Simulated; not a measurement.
# Se: stress in a strained cell

Se is deformed so: zz strain of -2 %. What stress and forces result, by LAPW, PAW and all-electron datasets made for the crystal?

Computed with an electronic-structure code (DFT PBE, scalar-relativistic, unless a step's input says otherwise).

### 1 The system as given

The structure is trigonal, space group P3_121 (No. 152). The conventional cell has a = 4.366 Å, b = 4.366 Å, c = 4.954 Å, α = 90.00°, β = 90.00°, γ = 120.00°. Se (site symmetry 2) is surrounded by 2 Se at 2.37 Å.

Coordinates:

```
CELL_PARAMETERS angstrom
4.36620 0.00000 0.00000
-2.18310 3.78124 0.00000
0.00000 0.00000 4.95360
ATOMIC_POSITIONS crystal
Se 0.22540 0.00000 0.33333
Se 0.00000 0.22540 0.66667
Se 0.77460 0.77460 0.00000
```

Atoms are numbered in the order of the input: Se1, Se2, Se3.

### 2 The deformed structure

Space group P3_121 before, P3_121 after.

### 3 Full-potential LAPW

Input file input.yaml:

```yaml
crystal:
  lattice:
    - [4.3661999489, 0.0, 0.0]
    - [-2.1830999745, 3.7812400738, 0.0]
    - [0.0, 0.0, 4.854528]
  atoms:
    - { symbol: Se, position: [0.2254, 0.0, 0.3333333333] }
    - { symbol: Se, position: [0.0, 0.2254, 0.6666666667] }
    - { symbol: Se, position: [0.7746, 0.7746, 0.0] }
kpoints:
  mp_grid: { grid: [6, 6, 5] }
  band_path:
    path:
      - [0.0, 0.0, 0.0]
      - [0.5, 0.0, 0.0]
      - [0.3333333333, 0.3333333333, 0.0]
      - [0.0, 0.0, 0.0]
      - [0.0, 0.0, 0.5]
      - [0.5, 0.0, 0.5]
      - [0.3333333333, 0.3333333333, 0.5]
      - [0.0, 0.0, 0.5]
      - [0.5, 0.0, 0.5]
    npoints: 5
scf:
  occupations: { method: fermi_dirac, width: 0.03 }
hamiltonian:
  xc: pbe
  pseudopotentials: { kind: all_electron, lapw: { basis_error: 0.001 } }
output:
  forces: true
  stress: true
  eigenvalues: true
```

The run is started by

```console
$ dft run input.yaml --threads 1 --pin off --max-ram 4096MiB --backend cpu --events-out ev --progress --plain --runs-dir out
```

What it wrote:

```text
LAPW: plane waves up to 9.367 Å⁻¹, error target 1.0e-3 eV per atom; small_component_spin mean_spin; Se in spheres of 1.175 Å, 24 of its electrons in bands, Dirac shells []
Engine: dft
Pseudopotentials: kind: all_electron
Pseudopotential: Se, LAPW, valence charge 24, Koelling and Harmon's equation, gaussian nucleus
Functional definition: PBE
  parameter kappa = 0.804
  parameter beta = 0.06672455060314922
  exchange = pbe_x(kappa = kappa, mu = beta*pi^2/3)
  correlation = pbe_c(beta = beta)
Crystal: 3 atoms, lattice volume = 80.147 Å³
Basis set: ecut = 334.2595472388995 eV, 1143 PW (Γ), exchange–correlation at level 2
Bands: 44, of which v1, the nominal top of the filled ones, is band 36 counted from 1 (35 counted from 0)
Symmetry: 6 space group operations
Space group: P3121 (ITA 152), of the structure as read, at distance tolerance 4.3e-5 Å
k-points: 27 of 180 (time reversal used)
Non-local potential: Se, projectors of the file, none
Initial density: superposition of atomic densities (chi_scale 0.1, normalization cell)
Initial wavefunctions: plane waves of lowest kinetic energy (no species holds an atomic orbital)
Functional: x = pbe(κ = 0.804, μ = 0.2195149727645171), c = pbe(β = 0.06672455060314922)
iter 1 solved again at ethr=3.62e-4 eV; its pass at ethr=1.00e-1 eV (dr2=2.60e-1 eV) is discarded
SCF iter   1: F=—  HF=-198376.978328 eV  |F-HF|=—  |Δ(HF+E_count)|=         —  Δρ=2.15e-2  dr2=2.59e-1  ethr=3.62e-4  ⟨swp⟩=2.7  Hψ=7366  notcnv=0
preconditioner: auto → Resta (q_TF=auto, 2.680 Å⁻¹)  ε∞=3.0  [insulator: Δε(μ)=1.370 eV  Ē_g=12.412 eV  σ=0.030 eV  W_gap=1.00  n_scr=22 (ndim 8)  ℏωp=17.6 eV  f_vac=0.175  D(μ)=0.00/eV (n_scr^D=0)  ε∞_Penn≈3.0]
SCF iter   2: F=—  HF=-198376.920430 eV  |F-HF|=—  |Δ(HF+E_count)|=   5.79e-2  Δρ=1.21e-2  dr2=9.02e-2  ethr=3.60e-4  ⟨swp⟩=2.0  Hψ=3442  notcnv=0  defer=1
iter 3 solved again at ethr=3.89e-6 eV; its pass at ethr=1.25e-4 eV (dr2=2.80e-3 eV) is discarded
SCF iter   3: F=—  HF=-198376.908364 eV  |F-HF|=—  |Δ(HF+E_count)|=   1.21e-2  Δρ=1.86e-3  dr2=2.79e-3  ethr=3.89e-6  ⟨swp⟩=2.0  Hψ=5841  notcnv=0
SCF iter   4: F=—  HF=-198376.912298 eV  |F-HF|=—  |Δ(HF+E_count)|=         —  Δρ=5.35e-4  dr2=3.31e-4  ethr=3.87e-6  ⟨swp⟩=2.0  Hψ=3245  notcnv=0
the basis was enlarged: its passes take 445.9 KiB over the memory plan, 1 of 1 planned eigensolver slots
SCF iter   5: F=—  HF=-198376.912281 eV  |F-HF|=—  |Δ(HF+E_count)|=   1.71e-5  Δρ=2.00e-4  dr2=4.18e-5  ethr=4.60e-7  ⟨swp⟩=3.0  Hψ=3477  notcnv=0
SCF iter   6: F=—  HF=-198376.912328 eV  |F-HF|=—  |Δ(HF+E_count)|=   4.69e-5  Δρ=7.73e-5  dr2=6.63e-6  ethr=5.81e-8  ⟨swp⟩=3.0  Hψ=3416  notcnv=0
SCF iter   7: F=—  HF=-198376.912332 eV  |F-HF|=—  |Δ(HF+E_count)|=   4.29e-6  Δρ=4.34e-5  dr2=1.84e-6  ethr=9.21e-9  ⟨swp⟩=3.0  Hψ=3386  notcnv=0
SCF iter   8: F=—  HF=-198376.912337 eV  |F-HF|=—  |Δ(HF+E_count)|=   4.85e-6  Δρ=1.12e-5  dr2=1.30e-7  ethr=2.55e-9  ⟨swp⟩=3.0  Hψ=3462  notcnv=0
SCF iter   9: F=-198376.912337 eV  HF=-198376.912337 eV  |F-HF|=6.81e-9  |Δ(HF+E_count)|=   3.53e-7  Δρ=2.20e-6  dr2=4.38e-9  ethr=1.81e-10  ⟨swp⟩=3.0  Hψ=3468  notcnv=0
SCF 1 converged in 9 iterations: F = -198376.912337 eV  dr2 = 4.38e-9
NSCF: frozen V_eff on 41 k-points
SCF converged after 9 iterations
Free energy (F): -198376.912337 eV
Harris-Foulkes:  -198376.912337 eV  (|F-HF|=6.81e-9)
Internal energy: -198376.912337 eV  (E = F + TS)
E sigma→0 (E₀):  -198376.912337 eV
Fermi energy:    8.288693 eV
--- Per-component energies (eV) ---
  E_band       = -4916.671842
  E_kinetic    = 203084.710787
  E_xc         = -7186.022019
  E_electrostatic = -394275.601106  (all electrons and nuclei)
  E_smearing   = -0.000000  (= −TS)
  E_closure    = 0.000000  (closes the sum)
  E_atoms      = -198366.516022  (free atoms, spherical and without spin; not in F)
  Σ components = -198376.912337   (vs F -198376.912337, Δ=0.00e0)
  Basis errors (estimates in eV, not in F): energy 5.2e-4 per atom: plane waves 4.7e-4 (2.7e-4 summed), levels above the bands 1.3e-120, relativity 5.4e-8, radial functions 4.5e-5, core shells 1.1e-9; eigenvalues (radial functions only) 6.1e-7; not estimated: angular momenta, meshes, grids; target (lapw.basis_error) 1.0e-3; muffin-tin radii Se 1.175 Å
--- Forces (eV/Å), atoms counted from 1 ---
  atom   1  Se     0.65112318     0.00000000     0.00000000
  atom   2  Se    -0.32556159     0.56388922    -0.00000000
  atom   3  Se    -0.32556159    -0.56388922    -0.00000000
  max |Σ_I F_I| component: 5.55e-17 eV/Å
--- Stress (GPa, compression-positive) ---
        3.455564       0.000000      -0.000000
        0.000000       3.455564       0.000000
       -0.000000       0.000000       6.682029
  P = ⅓ Tr σ = 4.5311 GPa (45.311 kbar)
--- Band table (eV; the first three rows and the last of 27) ---
  k-point 0: bands = ["-200.7264", "-200.7260", "-200.7260", "-140.3026", "-140.3026", "-140.2996", "-140.2453", "-140.2434", "-140.2434", "-140.0319", "-140.0319", "-140.0318", "-40.5717", "-40.5717", "-40.5301", "-40.5241", "-40.5241", "-40.4707", "-40.3650", "-40.3602", "-40.3602", "-40.3185", "-40.3185", "-40.3150", "-40.2950", "-40.2656", "-40.2656", "-8.3322", "-4.0324", "-4.0324", "3.7840", "3.7840", "3.7872", "5.5471", "5.5471", "7.2728", "9.7145", "9.7145", "9.8458", "13.9450", "14.2053", "14.2053", "16.1298", "16.4121"]
  k-point 1: bands = ["-200.7264", "-200.7261", "-200.7259", "-140.3032", "-140.3018", "-140.2998", "-140.2452", "-140.2439", "-140.2430", "-140.0319", "-140.0319", "-140.0318", "-40.5849", "-40.5557", "-40.5311", "-40.5283", "-40.5173", "-40.4762", "-40.3649", "-40.3622", "-40.3581", "-40.3198", "-40.3171", "-40.3151", "-40.2923", "-40.2709", "-40.2622", "-8.1333", "-5.3969", "-2.7303", "3.3209", "3.8960", "4.0422", "5.5842", "5.9497", "6.9623", "9.3469", "9.4205", "9.5039", "14.6152", "14.7617", "14.8801", "14.9937", "16.0625"]
  k-point 2: bands = ["-200.7263", "-200.7262", "-200.7259", "-140.3035", "-140.3010", "-140.3003", "-140.2449", "-140.2444", "-140.2428", "-140.0319", "-140.0319", "-140.0319", "-40.5921", "-40.5421", "-40.5345", "-40.5303", "-40.5057", "-40.4899", "-40.3645", "-40.3637", "-40.3568", "-40.3207", "-40.3161", "-40.3154", "-40.2857", "-40.2779", "-40.2606", "-7.5477", "-6.6114", "-1.8430", "2.8414", "4.1220", "4.1930", "5.8494", "6.3254", "6.5083", "8.8998", "9.0192", "9.1185", "14.1022", "14.6856", "15.2844", "16.3857", "16.5634"]
  k-point 26: bands = ["-200.7263", "-200.7262", "-200.7259", "-140.3035", "-140.3010", "-140.3003", "-140.2449", "-140.2444", "-140.2428", "-140.0319", "-140.0319", "-140.0319", "-40.5921", "-40.5418", "-40.5342", "-40.5302", "-40.5057", "-40.4899", "-40.3646", "-40.3637", "-40.3566", "-40.3212", "-40.3159", "-40.3151", "-40.2870", "-40.2787", "-40.2590", "-7.0770", "-6.2732", "-2.9964", "1.9379", "2.3495", "3.0136", "6.4010", "7.1135", "7.5500", "9.2731", "10.5077", "10.6649", "14.2672", "15.6989", "15.9892", "16.2710", "18.2250"]
```

It took 63 s on 1 thread of Arm Neoverse V2, shared host; peak memory 0.37 GiB.

In short: pressure 4.53 GPa; gap 1.12 eV, indirect from L to A; largest force 0.651 eV/Å.

### 4 Frozen-core PAW

Input file input.yaml:

```yaml
crystal:
  lattice:
    - [4.3661999489, 0.0, 0.0]
    - [-2.1830999745, 3.7812400738, 0.0]
    - [0.0, 0.0, 4.854528]
  atoms:
    - { symbol: Se, position: [0.2254, 0.0, 0.3333333333] }
    - { symbol: Se, position: [0.0, 0.2254, 0.6666666667] }
    - { symbol: Se, position: [0.7746, 0.7746, 0.0] }
kpoints:
  mp_grid: { grid: [6, 6, 5] }
scf:
  occupations: { method: fermi_dirac, width: 0.03 }
hamiltonian:
  xc: pbe
  pseudopotentials: { kind: paw }
output:
  forces: true
  stress: true
  eigenvalues: true
  efg: { contact_densities: true }
```

The run is started by

```console
$ dft run input.yaml --threads 1 --pin off --max-ram 4096MiB --backend cpu --events-out ev --progress --plain --runs-dir out
```

What it wrote:

```text
[... 1 set-up line as earlier in the session ...]
Pseudopotentials: kind: paw
Pseudopotential: Se, paw, valence charge 16, recommended cutoff 420 eV (normal)
[... 5 set-up lines as earlier in the session ...]
Crystal: 3 atoms, lattice volume = 80.147 Å³
Basis set: ecut = 420 eV, 1571 PW (Γ), exchange–correlation on 60×60×72 points (8 copies of the dense FFT grid, shifted against one another)
Bands: 29, of which v1, the nominal top of the filled ones, is band 24 counted from 1 (23 counted from 0)
[... 2 set-up lines as earlier in the session ...]
k-points: 27 of 180 (time reversal used)
Non-local potential: Se, projectors of the file, l = 0: 2, l = 1: 2, l = 2: 3, l = 3: 1
PAW form: soft (Blöchl's): semilocal exchange-correlation on the pseudo side does not see the compensation charge
PAW one-centre angular grid: Se, 590 points (default); XC on 64 Gauss nodes
Initial density: superposition of atomic densities (neutral atoms: chi_scale 0, normalization atom), corrected by the library's trained network
Initial wavefunctions: pseudopotential atomic-orbital guess
[... 1 set-up line as earlier in the session ...]
SCF iter   1: F=—  HF=-16407.144517 eV  |F-HF|=—  |Δ(HF+E_count)|=         —  Δρ=1.43e-3  dr2=1.19e-3  ethr=1.77e-3  ⟨swp⟩=6.0  Hψ=3376  notcnv=0
preconditioner: auto → Resta (q_TF=auto, 2.505 Å⁻¹)  ε∞=3.8  [insulator: Δε(μ)=1.274 eV  Ē_g=10.568 eV  σ=0.030 eV  W_gap=1.00  n_scr=20 (ndim 8)  ℏωp=17.6 eV  f_vac=0.091  D(μ)=0.00/eV (n_scr^D=0)  ε∞_Penn≈3.8]
SCF iter   2: F=—  HF=-16407.144784 eV  |F-HF|=—  |Δ(HF+E_count)|=   2.67e-4  Δρ=8.48e-4  dr2=4.18e-4  ethr=2.48e-6  ⟨swp⟩=2.0  Hψ=1747  notcnv=0  defer=19
SCF iter   3: F=—  HF=-16407.145114 eV  |F-HF|=—  |Δ(HF+E_count)|=   3.31e-4  Δρ=2.53e-4  dr2=4.78e-5  ethr=8.70e-7  ⟨swp⟩=3.0  Hψ=1501  notcnv=0  defer=19
SCF iter   4: F=—  HF=-16407.145162 eV  |F-HF|=—  |Δ(HF+E_count)|=   4.81e-5  Δρ=7.83e-5  dr2=3.19e-6  ethr=9.96e-8  ⟨swp⟩=3.0  Hψ=1405  notcnv=0  defer=19
SCF iter   5: F=—  HF=-16407.145165 eV  |F-HF|=—  |Δ(HF+E_count)|=   2.24e-6  Δρ=1.95e-5  dr2=4.27e-7  ethr=6.65e-9  ⟨swp⟩=2.0  Hψ=1405  notcnv=0  defer=19
SCF iter   6: F=-16407.145165 eV  HF=-16407.145165 eV  |F-HF|=4.63e-8  |Δ(HF+E_count)|=   5.80e-8  Δρ=7.04e-6  dr2=5.25e-8  ethr=2.08e-10  ⟨swp⟩=7.4  Hψ=3499  notcnv=0
SCF 1 converged in 6 iterations: F = -16407.145165 eV  dr2 = 5.25e-8
SCF converged after 6 iterations
Free energy (F): -16407.145165 eV
Harris-Foulkes:  -16407.145165 eV  (|F-HF|=4.63e-8)
Internal energy: -16407.145165 eV  (E = F + TS)
E sigma→0 (E₀):  -16407.145165 eV
Fermi energy:    7.747804 eV
--- Per-component energies (eV) ---
  E_band       = -1214.599029
  E_kinetic    = 353.498214
  E_local      = -7702.182459  (includes V_loc(G=0)·N_el)
  E_nonlocal   = -1783.416366
  E_hartree    = 3778.726464
  E_xc         = -311.722407
  E_vxc        = -293.185431  (∫ρ·V_xc dr)
  E_paw        = -5735.667977  (= ΣΔE_a)
  E_vpaw       = 653.231033  (= ΣTr[D̂ρ^β])
  E_aug_tail   = -0.001818  (compensation charges beyond the density's cutoff)
  E_ewald      = -5006.378815
  E_smearing   = -0.000000  (= −TS)
  E_closure    = 0.000000  (closes the sum)
  Σ components = -16407.145165   (vs F -16407.145165, Δ=0.00e0)
--- Forces (eV/Å), atoms counted from 1 ---
  atom   1  Se     0.65718421     0.00000000     0.00000000
  atom   2  Se    -0.32859210     0.56913822    -0.00000000
  atom   3  Se    -0.32859210    -0.56913822    -0.00000000
  max |Σ_I F_I| component: 9.25e-18 eV/Å
--- Stress (GPa, compression-positive) ---
        3.462859       0.000000      -0.000000
       -0.000000       3.462859       0.000000
       -0.000000      -0.000000       6.698688
  P = ⅓ Tr σ = 4.5415 GPa (45.415 kbar)
--- PAW observables at the nuclei: V_zz in 10²¹ V/m², potentials from the cell's mean, atoms counted from 1 ---
  atom   1  Se V_zz =   -51.836727   η = 0.3380   by run symmetry: allowed
            electrostatic potential = -4707.964071 V   contact ρ = 262903.656902 e/Å³
  atom   2  Se V_zz =   -51.836727   η = 0.3380   by run symmetry: allowed
            electrostatic potential = -4707.964071 V   contact ρ = 262903.656901 e/Å³
  atom   3  Se V_zz =   -51.836727   η = 0.3380   by run symmetry: allowed
            electrostatic potential = -4707.964071 V   contact ρ = 262903.656901 e/Å³
--- Band table (eV; the first three rows and the last of 27) ---
  k-point 0: bands = ["-41.1187", "-41.1187", "-41.0770", "-41.0710", "-41.0710", "-41.0177", "-40.8943", "-40.8893", "-40.8893", "-40.8432", "-40.8432", "-40.8396", "-40.8155", "-40.7862", "-40.7862", "-8.8768", "-4.5745", "-4.5745", "3.2423", "3.2423", "3.2453", "5.0086", "5.0086", "6.7354", "9.1683", "9.1683", "9.3029", "13.4046", "13.6642"]
  k-point 1: bands = ["-41.1320", "-41.1026", "-41.0779", "-41.0751", "-41.0641", "-41.0230", "-40.8942", "-40.8913", "-40.8874", "-40.8445", "-40.8419", "-40.8397", "-40.8129", "-40.7917", "-40.7826", "-8.6779", "-5.9400", "-3.2710", "2.7776", "3.3543", "3.5015", "5.0458", "5.4112", "6.4245", "8.8012", "8.8753", "8.9613", "14.0750", "14.2200"]
  k-point 2: bands = ["-41.1393", "-41.0890", "-41.0814", "-41.0772", "-41.0524", "-41.0366", "-40.8937", "-40.8928", "-40.8861", "-40.8454", "-40.8408", "-40.8401", "-40.8065", "-40.7988", "-40.7809", "-8.0920", "-7.1553", "-2.3821", "2.2964", "3.5808", "3.6524", "5.3110", "5.7870", "5.9700", "8.3557", "8.4764", "8.5735", "13.5610", "14.1450"]
  k-point 26: bands = ["-41.1393", "-41.0887", "-41.0811", "-41.0771", "-41.0524", "-41.0366", "-40.8939", "-40.8929", "-40.8860", "-40.8458", "-40.8407", "-40.8398", "-40.8078", "-40.7996", "-40.7792", "-7.6218", "-6.8172", "-3.5348", "1.3937", "1.8088", "2.4736", "5.8607", "6.5755", "7.0126", "8.7257", "9.9640", "10.1208", "13.7258", "15.1575"]
```

Run time: 6.1 s. Hardware: 1 thread of Arm Neoverse V2, shared host; peak memory 0.33 GiB.

This run gives: pressure 4.54 GPa; gap on the k mesh 1.27 eV; largest force 0.657 eV/Å; Vzz Se1 -51.8 (η = 0.34) (10²¹ V/m²).

(Continued in part 2 of 2.)
